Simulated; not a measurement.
# FH4OSiSn radical: single points with varied inputs

How do the results and run time of FH4OSiSn radical respond when the settings are drawn wide?

Program: an electronic-structure code, Gaussian basis. Level of theory: the settings change from run to run. These are calculated values, not measurements.

## 1. The molecule

An earlier PBE0-D4 in a triple-zeta def2 set relaxation fixed the geometry. Sn takes a core potential in def2 sets; no spin-orbit term is included.

SMILES `[F][SnH][O][SiH3]`, 8 atoms, charge 0, spin multiplicity 2.

Atoms are counted from 1 here; the program's logs count them from 0.

Bond lengths: F1–Sn2 1.929 Å, Sn2–O3 1.951 Å, Sn2–H5 1.742 Å, O3–Si4 1.640 Å, Si4–H6 1.486 Å, Si4–H7 1.486 Å, Si4–H8 1.490 Å. Angles: F1–Sn2–O3 102.1°, F1–Sn2–H5 106.1°, O3–Sn2–H5 105.6°, Sn2–O3–Si4 137.7°, O3–Si4–H6 108.6°, O3–Si4–H7 110.5°, O3–Si4–H8 111.0°, H6–Si4–H7 109.2°, H6–Si4–H8 108.8°, H7–Si4–H8 108.7°.

## 2. wB97X-V/def2-TZVPD

Options: charge +1, multiplicity 1, high accuracy.

in.yaml

```yaml
crystal:
  periodic: [false, false, false]
  atoms:
    - {symbol: F, position_ang: [-1.607295, 1.731735, 1.020337]}
    - {symbol: Sn, position_ang: [-0.420697, 1.874538, -0.493479]}
    - {symbol: O, position_ang: [0.210005, 0.039323, -0.694426]}
    - {symbol: Si, position_ang: [0.713760, -1.182680, 0.276906]}
    - {symbol: H, position_ang: [-1.435740, 2.176269, -1.877067]}
    - {symbol: H, position_ang: [1.729066, -1.982093, -0.456731]}
    - {symbol: H, position_ang: [-0.427240, -2.061325, 0.643633]}
    - {symbol: H, position_ang: [1.330340, -0.652868, 1.525026]}
basis:
  gaussian: {orbitals: def2-TZVPD}
total_charge: 1
hamiltonian: {xc: {name: wB97X-V}}
accuracy: high
output: {forces: true}
```

The run is started by

```bash
dft run in.yaml --threads 4 --pin off --events-out ev --progress --plain --max-ram 10444MiB
```

Log (excerpt; [...] marks lines left out):

```text
Functional definition: wB97X-V
  name "wB97X-V"
  cite "Mardirossian & Head-Gordon, Phys. Chem. Chem. Phys. 16, 9904 (2014) doi:10.1039/C3CP54374A"
  cite "Becke, J. Chem. Phys. 107, 8554 (1997) doi:10.1063/1.475007"
  cite "Vydrov & Van Voorhis, J. Chem. Phys. 133, 244103 (2010) doi:10.1063/1.3521275"
[...]
      + integral(e_c_pw_opposite_spin*poly(b97_u_opposite, cos0, cos1)) + vv10(b, c)
3753 factors; integrals over basis functions are off by at most 3.8e-9 eV
664 factors; integrals over basis functions are off by at most 1.9e-9 eV
[...]
mean field -18529.27003292 eV, -680.9381141194 hartree, gradient 4.5e-8 eV, S^2 0.000000; 0 other end points of the search recorded, 0 dependent functions left out
[...]
reference -18529.27003266 eV, -680.9381141099 hartree; 28, 28 occupied and 187, 187 virtual orbitals, 3753 factors
Total energy: -18529.27003266 eV, -680.9381141099 hartree
Atom 0 at    -1.607295     1.731735     1.020337 Å, force     1.295852     0.560085    -0.827978 eV/Å
Atom 1 at    -0.420697     1.874538    -0.493479 Å, force    -2.161802    -3.122459     0.117963 eV/Å
Atom 2 at     0.210005     0.039323    -0.694426 Å, force    -0.599608     3.310410    -0.607572 eV/Å
Atom 3 at     0.713760    -1.182680     0.276906 Å, force     1.044555    -2.195120     1.406057 eV/Å
Atom 4 at    -1.435740     2.176269    -1.877067 Å, force     0.797308     0.645201     0.329180 eV/Å
Atom 5 at     1.729066    -1.982093    -0.456731 Å, force    -0.145995     0.269649    -0.062838 eV/Å
Atom 6 at    -0.427240    -2.061325     0.643633 Å, force    -0.090864     0.315285    -0.164822 eV/Å
Atom 7 at     1.330340    -0.652868     1.525026 Å, force    -0.139447     0.216949    -0.189989 eV/Å
Dipole moment:     0.297415     0.786464    -0.528235 e Å
```

Run time: 23 s. Hardware: 4 threads of Intel Xeon 6975P-C, shared host; peak memory 1.8 GiB.

Largest force 3.800 eV/Å.

## 3. wB97/x2c-TZVPPall

in.yaml, as its differences from that of step 2:

```diff
@@ -12,6 +12,4 @@
 basis:
-  gaussian: {orbitals: def2-TZVPD}
-total_charge: 1
-hamiltonian: {xc: {name: wB97X-V}}
-accuracy: high
-output: {forces: true}
+  gaussian: {orbitals: x2c-TZVPPall}
+magnetization: {spin_polarized: true, initial_magnetization: 1}
+hamiltonian: {xc: {name: wB97}}
```

Same command.

Log (excerpt; [...] marks lines left out):

```text
Functional definition: wB97
  name "wB97"
  cite "Chai & Head-Gordon, J. Chem. Phys. 128, 084106 (2008) doi:10.1063/1.2834918"
  cite "Becke, J. Chem. Phys. 107, 8554 (1997) doi:10.1063/1.475007"
[...]
  # The coefficients of nought are those of the uniform gas.
[...]
      + integral(e_c_pw_opposite_spin*poly(b97_u_opposite, 1, cos1, cos2, cos3, cos4))
1413 factors; their error is unknown
389 factors; integrals over basis functions are off by at most 2.5e-5 eV
[...]
mean field -180820.88383725 eV, -6645.0449162216 hartree, gradient 3.4e-5 eV, S^2 0.756764; 0 other end points of the search recorded, 0 dependent functions left out
reference -180820.88382745 eV, -6645.0449158616 hartree; 43, 42 occupied and 177, 178 virtual orbitals, 1413 factors
Total energy: -180820.88382745 eV, -6645.0449158616 hartree
Relativity: scalar
```

It took 6 s on 4 threads of Intel Xeon 6975P-C, shared host; peak memory 0.67 GiB.

⟨S²⟩ 0.757.

## 4. B2PLYP/def2-TZVPD

Set apart from the defaults: a grid of angular degree 11.

in.yaml, as its differences from that of step 3:

```diff
@@ -12,4 +12,4 @@
 basis:
-  gaussian: {orbitals: x2c-TZVPPall}
+  gaussian: {orbitals: def2-TZVPD, final_grid: {core_spheres: 5, valence_spheres: 4, degree: 11}}
 magnetization: {spin_polarized: true, initial_magnetization: 1}
-hamiltonian: {xc: {name: wB97}}
+hamiltonian: {xc: {name: B2PLYP}}
```

The command is unchanged.

Log (excerpt; [...] marks lines left out):

```text
Functional definition: B2PLYP
  name "B2PLYP"
  cite "Grimme, J. Chem. Phys. 124, 034108 (2006) doi:10.1063/1.2148954"
  cite "Becke, Phys. Rev. A 38, 3098 (1988) doi:10.1103/PhysRevA.38.3098"
  cite "Lee, Yang & Parr, Phys. Rev. B 37, 785 (1988) doi:10.1103/PhysRevB.37.785"
[...]
1581 factors; integrals over basis functions are off by at most 9.1e-4 eV
[...]
mean field -18522.28481650 eV, -680.6814121509 hartree, gradient 5.0e-6 eV, S^2 0.759306; 0 other end points of the search recorded, 0 dependent functions left out
11 core orbitals not correlated: weight in the atoms' cores, before any rotation towards them, 1.000 or more for the frozen orbitals, at most 0.000 for the correlated occupied ones
reference -18522.28506747 eV, -680.6814213737 hartree; 18, 17 occupied and 186, 187 virtual orbitals, 1581 factors
second order -30.05818618 eV of doubles, -0.00000000 eV of singles
Total energy: -18530.40077773 eV, -680.9796682250 hartree
```

It took 3.2 s on 4 threads of Intel Xeon 6975P-C, shared host; peak memory 0.77 GiB.

⟨S²⟩ 0.759.

## 5. CCSD(T)/def2-SVPD

Set apart from the defaults: the search for lower states set to full.

in.yaml, as its differences from that of step 4:

```diff
@@ -12,4 +12,6 @@
 basis:
-  gaussian: {orbitals: def2-TZVPD, final_grid: {core_spheres: 5, valence_spheres: 4, degree: 11}}
+  gaussian: {orbitals: def2-SVPD}
 magnetization: {spin_polarized: true, initial_magnetization: 1}
-hamiltonian: {xc: {name: B2PLYP}}
+hamiltonian: {xc: {name: HF}}
+correlation: {method: ccsd_t}
+scf: {lower_state_search: full}
```

The command is unchanged.

Log (excerpt; [...] marks lines left out):

```text
Functional definition: HF
  name "HF"
  cite "Fock, Z. Phys. 61, 126 (1930) doi:10.1007/BF01340294"
  parent pbe
[...]
1414 factors; integrals over basis functions are off by at most 8.1e-4 eV
[...]
mean field -18469.63720847 eV, -678.7466482416 hartree, gradient 2.4e-6 eV, S^2 0.763654; 3 other end points of the search recorded, 0 dependent functions left out
11 core orbitals not correlated: weight in the atoms' cores, before any rotation towards them, 1.000 or more for the frozen orbitals, at most 0.000 for the correlated occupied ones
reference -18469.63720847 eV, -678.7466482416 hartree; 18, 17 occupied and 105, 106 virtual orbitals, 1414 factors
second order -16.45024358 eV of doubles, -0.00000000 eV of singles
cycle   1  -16.65744232 eV  change   -2.1e-1 eV  update   1.3e-1
[...]
cycle  11  -17.35877137 eV  change    2.8e-5 eV  update   2.5e-5
perturbative correction -0.48352891 eV, -0.0177693596 hartree
Total energy: -18487.47950875 eV, -679.4023406828 hartree
```

Wall time 23 s (4 threads of Intel Xeon 6975P-C, shared host); peak memory 2.5 GiB.

⟨S²⟩ 0.764, T1 0.016.

## 6. wB97X-V/def2-mTZVPP

Set apart from the defaults: coordinates scaled by 1.12, a grid of angular degree 47, the search for lower states set to off.

in.yaml

```yaml
crystal:
  periodic: [false, false, false]
  atoms:
    - {symbol: F, position_ang: [-1.800170, 1.939543, 1.142778]}
    - {symbol: Sn, position_ang: [-0.471180, 2.099483, -0.552696]}
    - {symbol: O, position_ang: [0.235206, 0.044042, -0.777757]}
    - {symbol: Si, position_ang: [0.799411, -1.324601, 0.310134]}
    - {symbol: H, position_ang: [-1.608029, 2.437422, -2.102315]}
    - {symbol: H, position_ang: [1.936554, -2.219944, -0.511539]}
    - {symbol: H, position_ang: [-0.478509, -2.308683, 0.720869]}
    - {symbol: H, position_ang: [1.489981, -0.731212, 1.708029]}
basis:
  gaussian: {orbitals: def2-mTZVPP, final_grid: {core_spheres: 20, valence_spheres: 16, degree: 47}}
magnetization: {spin_polarized: true, initial_magnetization: 1}
hamiltonian: {xc: {name: wB97X-V}}
scf: {lower_state_search: off}
```

Launched as before.

Log (excerpt; [...] marks lines left out):

```text
Functional definition: wB97X-V
  name "wB97X-V"
  cite "Mardirossian & Head-Gordon, Phys. Chem. Chem. Phys. 16, 9904 (2014) doi:10.1039/C3CP54374A"
  cite "Becke, J. Chem. Phys. 107, 8554 (1997) doi:10.1063/1.475007"
  cite "Vydrov & Van Voorhis, J. Chem. Phys. 133, 244103 (2010) doi:10.1063/1.3521275"
[...]
      + integral(e_c_pw_opposite_spin*poly(b97_u_opposite, cos0, cos1)) + vv10(b, c)
[...]
1170 factors; their error is unknown
361 factors; integrals over basis functions are off by at most 7.7e-6 eV
[...]
mean field -18535.95478048 eV, -681.1837740613 hartree, gradient 4.1e-6 eV, S^2 0.769005; 0 other end points of the search recorded, 0 dependent functions left out
reference -18535.95477812 eV, -681.1837739747 hartree; 29, 28 occupied and 102, 103 virtual orbitals, 1170 factors
Total energy: -18535.95477812 eV, -681.1837739747 hartree
Checks for a lower state left out: stability, starts, cluster_reference, orbital_swaps, neighbouring_geometries, increment
```

It took 2.1 s on 4 threads of Intel Xeon 6975P-C, shared host; peak memory 0.48 GiB.

⟨S²⟩ 0.769.

## 7. revPBE/STO-3G

Set apart from the defaults: coordinates scaled by 1.25, a point charge of 2.00 e beside it, D4 dispersion, the search for lower states set to off.

in.yaml

```yaml
crystal:
  periodic: [false, false, false]
  atoms:
    - {symbol: F, position_ang: [-2.009118, 2.164668, 1.275421]}
    - {symbol: Sn, position_ang: [-0.525871, 2.343173, -0.616848]}
    - {symbol: O, position_ang: [0.262506, 0.049153, -0.868032]}
    - {symbol: Si, position_ang: [0.892200, -1.478350, 0.346132]}
    - {symbol: H, position_ang: [-1.794675, 2.720337, -2.346333]}
    - {symbol: H, position_ang: [2.161332, -2.477616, -0.570914]}
    - {symbol: H, position_ang: [-0.534050, -2.576656, 0.804542]}
    - {symbol: H, position_ang: [1.662926, -0.816085, 1.906282]}
basis:
  gaussian: {orbitals: STO-3G, point_charges: [{charge: 2.00, position_ang: [6.714, 0.270, -0.891]}]}
magnetization: {spin_polarized: true, initial_magnetization: 1}
hamiltonian: {xc: {name: revPBE}, dispersion: d4}
scf: {lower_state_search: off}
output: {forces: true}
```

Launched as before.

Log:

```text
Functional definition: revPBE
  name "revPBE"
  cite "Zhang & Yang, Phys. Rev. Lett. 80, 890 (1998) doi:10.1103/PhysRevLett.80.890"
  cite "Perdew, Burke & Ernzerhof, Phys. Rev. Lett. 77, 3865 (1996) doi:10.1103/PhysRevLett.77.3865"
  parameter kappa = 1.245
  parameter beta = 0.06672455060314922
  exchange = pbe_x(kappa = kappa, mu = beta*pi^2/3)
  correlation = pbe_c(beta = beta)
these checks for a lower state are left out or cut short: stability, starts, cluster_reference, orbital_swaps, neighbouring_geometries, increment
647 factors; integrals over basis functions are off by at most 2.8e-5 eV
mean field evaluation 1: about -174843.8320 eV, gradient 2.9e1 eV
mean field evaluation 2: about -174675.5438 eV, gradient 1.1e2 eV
mean field evaluation 4: about -174785.3112 eV, gradient 1.1e2 eV
mean field evaluation 8: about -174850.0339 eV, gradient 1.5e1 eV
mean field evaluation 16: about -174851.8244 eV, gradient 2.1e-6 eV
mean field -174851.82444806 eV, -6425.6860296427 hartree, gradient 2.1e-6 eV, S^2 0.766057; 0 other end points of the search recorded, 0 dependent functions left out
the calculation of the forces begins
reference -174851.82447747 eV, -6425.6860307237 hartree; 43, 42 occupied and 7, 8 virtual orbitals, 647 factors
Total energy: -174852.32972543 eV, -6425.7045982439 hartree
Atom 0 at    -2.009118     2.164668     1.275421 Å, force     2.494172     0.246217    -3.415583 eV/Å
Atom 1 at    -0.525871     2.343173    -0.616848 Å, force    -3.099336    -2.221230     1.202292 eV/Å
Atom 2 at     0.262506     0.049153    -0.868032 Å, force     0.502256    -0.903167     1.572440 eV/Å
Atom 3 at     0.892200    -1.478350     0.346132 Å, force    -0.681812     0.499812     0.585360 eV/Å
Atom 4 at    -1.794675     2.720337    -2.346333 Å, force     1.748493    -0.823067     2.589891 eV/Å
Atom 5 at     2.161332    -2.477616    -0.570914 Å, force    -2.656765     2.292932     1.922445 eV/Å
Atom 6 at    -0.534050    -2.576656     0.804542 Å, force     3.220670     2.397918    -1.063385 eV/Å
Atom 7 at     1.662926    -0.816085     1.906282 Å, force    -1.493655    -1.462054    -3.395918 eV/Å
Dipole moment:    -0.207795     0.155214     0.013982 e Å
Checks for a lower state left out: stability, starts, cluster_reference, orbital_swaps, neighbouring_geometries, increment
```

Run time: 0.55 s. Hardware: 4 threads of Intel Xeon 6975P-C, shared host.

Largest force 4.236 eV/Å, dipole 1.25 D, ⟨S²⟩ 0.766.

## 8. B3LYP/def2-TZVP

Options: a point charge of 1.00 e beside it, D4 dispersion.

in.yaml

```yaml
crystal:
  periodic: [false, false, false]
  atoms:
    - {symbol: F, position_ang: [-1.607295, 1.731735, 1.020337]}
    - {symbol: Sn, position_ang: [-0.420697, 1.874538, -0.493479]}
    - {symbol: O, position_ang: [0.210005, 0.039323, -0.694426]}
    - {symbol: Si, position_ang: [0.713760, -1.182680, 0.276906]}
    - {symbol: H, position_ang: [-1.435740, 2.176269, -1.877067]}
    - {symbol: H, position_ang: [1.729066, -1.982093, -0.456731]}
    - {symbol: H, position_ang: [-0.427240, -2.061325, 0.643633]}
    - {symbol: H, position_ang: [1.330340, -0.652868, 1.525026]}
basis:
  gaussian: {orbitals: def2-TZVP, point_charges: [{charge: 1.00, position_ang: [5.293, -0.872, -0.288]}]}
magnetization: {spin_polarized: true, initial_magnetization: 1}
hamiltonian: {xc: {name: B3LYP}, dispersion: d4}
output: {forces: true}
```

The command is unchanged.

Log (excerpt; [...] marks lines left out):

```text
Functional definition: B3LYP
  name "B3LYP"
  cite "Stephens, Devlin, Chabalowski & Frisch, J. Phys. Chem. 98, 11623 (1994) doi:10.1021/j100096a001"
  cite "Becke, Phys. Rev. A 38, 3098 (1988) doi:10.1103/PhysRevA.38.3098"
  cite "Lee, Yang & Parr, Phys. Rev. B 37, 785 (1988) doi:10.1103/PhysRevB.37.785"
  cite "Vosko, Wilk & Nusair, Can. J. Phys. 58, 1200 (1980) doi:10.1139/p80-159"
[...]
1176 factors; their error is unknown
[...]
mean field -18544.85533110 eV, -681.5108632637 hartree, gradient 8.1e-5 eV, S^2 0.754863; 0 other end points of the search recorded, 0 dependent functions left out
[...]
reference -18544.85561738 eV, -681.5108737843 hartree; 29, 28 occupied and 144, 145 virtual orbitals, 1176 factors
Total energy: -18545.13717453 eV, -681.5212208184 hartree
Atom 0 at    -1.607295     1.731735     1.020337 Å, force    -0.054607    -0.080995     0.169534 eV/Å
Atom 1 at    -0.420697     1.874538    -0.493479 Å, force    -0.193457     0.772785    -0.088848 eV/Å
Atom 2 at     0.210005     0.039323    -0.694426 Å, force     0.492585    -0.710454     0.063555 eV/Å
Atom 3 at     0.713760    -1.182680     0.276906 Å, force    -0.709542     0.069728     0.049793 eV/Å
Atom 4 at    -1.435740     2.176269    -1.877067 Å, force    -0.040965     0.003735    -0.083995 eV/Å
Atom 5 at     1.729066    -1.982093    -0.456731 Å, force     0.220887     0.003713    -0.012329 eV/Å
Atom 6 at    -0.427240    -2.061325     0.643633 Å, force     0.228190     0.022355    -0.035109 eV/Å
Atom 7 at     1.330340    -0.652868     1.525026 Å, force     0.144279    -0.029488    -0.068785 eV/Å
Dipole moment:    -0.050652     0.462854    -0.334317 e Å
```

Run time: 2 s. Hardware: 4 threads of Intel Xeon 6975P-C, shared host; peak memory 0.55 GiB.

Largest force 0.867 eV/Å, dipole 2.75 D, ⟨S²⟩ 0.755.

## 9. revPBE0/x2c-TZVPPall

Options: multiplicity 4, a point charge of 0.50 e beside it, D4 dispersion.

in.yaml, as its differences from that of step 8:

```diff
@@ -12,5 +12,5 @@
 basis:
-  gaussian: {orbitals: def2-TZVP, point_charges: [{charge: 1.00, position_ang: [5.293, -0.872, -0.288]}]}
-magnetization: {spin_polarized: true, initial_magnetization: 1}
-hamiltonian: {xc: {name: B3LYP}, dispersion: d4}
+  gaussian: {orbitals: x2c-TZVPPall, point_charges: [{charge: 0.50, position_ang: [4.973, -0.598, 0.746]}]}
+magnetization: {spin_polarized: true, initial_magnetization: 3}
+hamiltonian: {xc: {name: revPBE0}, dispersion: d4}
 output: {forces: true}
```

The command is unchanged.

Log (excerpt; [...] marks lines left out):

```text
Functional definition: revPBE0
  name "revPBE0"
  cite "Zhang & Yang, Phys. Rev. Lett. 80, 890 (1998) doi:10.1103/PhysRevLett.80.890"
  cite "Adamo & Barone, J. Chem. Phys. 110, 6158 (1999) doi:10.1063/1.478522"
  cite "Perdew, Burke & Ernzerhof, Phys. Rev. Lett. 77, 3865 (1996) doi:10.1103/PhysRevLett.77.3865"
[...]
1513 factors; their error is unknown
[...]
mean field -180791.48255064 eV, -6643.9644388677 hartree, gradient 9.1e-6 eV, S^2 3.762190; 6 other end points of the search recorded, 0 dependent functions left out
[...]
reference -180791.48259353 eV, -6643.9644404439 hartree; 44, 41 occupied and 176, 179 virtual orbitals, 1513 factors
Total energy: -180791.88551843 eV, -6643.9792476610 hartree
Relativity: scalar
Atom 0 at    -1.607295     1.731735     1.020337 Å, force    -0.084635    -0.181349     0.211252 eV/Å
Atom 1 at    -0.420697     1.874538    -0.493479 Å, force    -1.304942     4.250998     0.043564 eV/Å
Atom 2 at     0.210005     0.039323    -0.694426 Å, force     0.201652    -2.627516    -1.628785 eV/Å
Atom 3 at     0.713760    -1.182680     0.276906 Å, force     1.989653    -0.964384     1.699711 eV/Å
Atom 4 at    -1.435740     2.176269    -1.877067 Å, force     0.132093    -0.073881     0.090152 eV/Å
Atom 5 at     1.729066    -1.982093    -0.456731 Å, force    -0.129982    -0.252714    -0.268623 eV/Å
Atom 6 at    -0.427240    -2.061325     0.643633 Å, force    -0.587759    -0.154857    -0.174274 eV/Å
Atom 7 at     1.330340    -0.652868     1.525026 Å, force    -0.201417     0.015824     0.012236 eV/Å
Dipole moment:     0.059555    -0.006827    -0.389353 e Å
```

It took 16 s on 4 threads of Intel Xeon 6975P-C, shared host; peak memory 1.5 GiB.

Largest force 4.447 eV/Å, dipole 1.89 D, ⟨S²⟩ 3.762.

## 10. The runs in one table

```csv
level,charge,multiplicity,geometry,functions,energy (eV),time
wB97X-V/def2-TZVPD,1,1,relaxed,215,-18529.270,23 s
wB97/x2c-TZVPPall,0,2,relaxed,220,-180820.884,6 s
B2PLYP/def2-TZVPD,0,2,relaxed,215,-18530.401,3.2 s
CCSD(T)/def2-SVPD,0,2,relaxed,134,-18487.480,23 s
wB97X-V/def2-mTZVPP,0,2,scaled,131,-18535.955,2.1 s
revPBE/STO-3G,0,2,"scaled, point charge",50,-174852.330,0.55 s
B3LYP/def2-TZVP,0,2,"relaxed, point charge",173,-18545.137,2 s
revPBE0/x2c-TZVPPall,0,4,"relaxed, point charge",220,-180791.886,16 s
```

## 11. Results

| quantity | value |
| --- | --- |
| runs | 8 |
| quickest | revPBE/STO-3G, 0.55 s |
| slowest | CCSD(T)/def2-SVPD, 23 s |
| spread of total energies, same state and geometry | 162333.4 eV |

What this shows: Run time spans a factor of 42, from revPBE/STO-3G to CCSD(T)/def2-SVPD. The jobs differ in tasks and options as well as level. The totals spread over 162333 eV; they can't be compared across methods or bases. Some of these runs are scalar-relativistic and others not, which shifts the totals of all-electron atoms past neon by several eV an atom and more; core potentials, where a basis has them, take the core out of the total altogether.
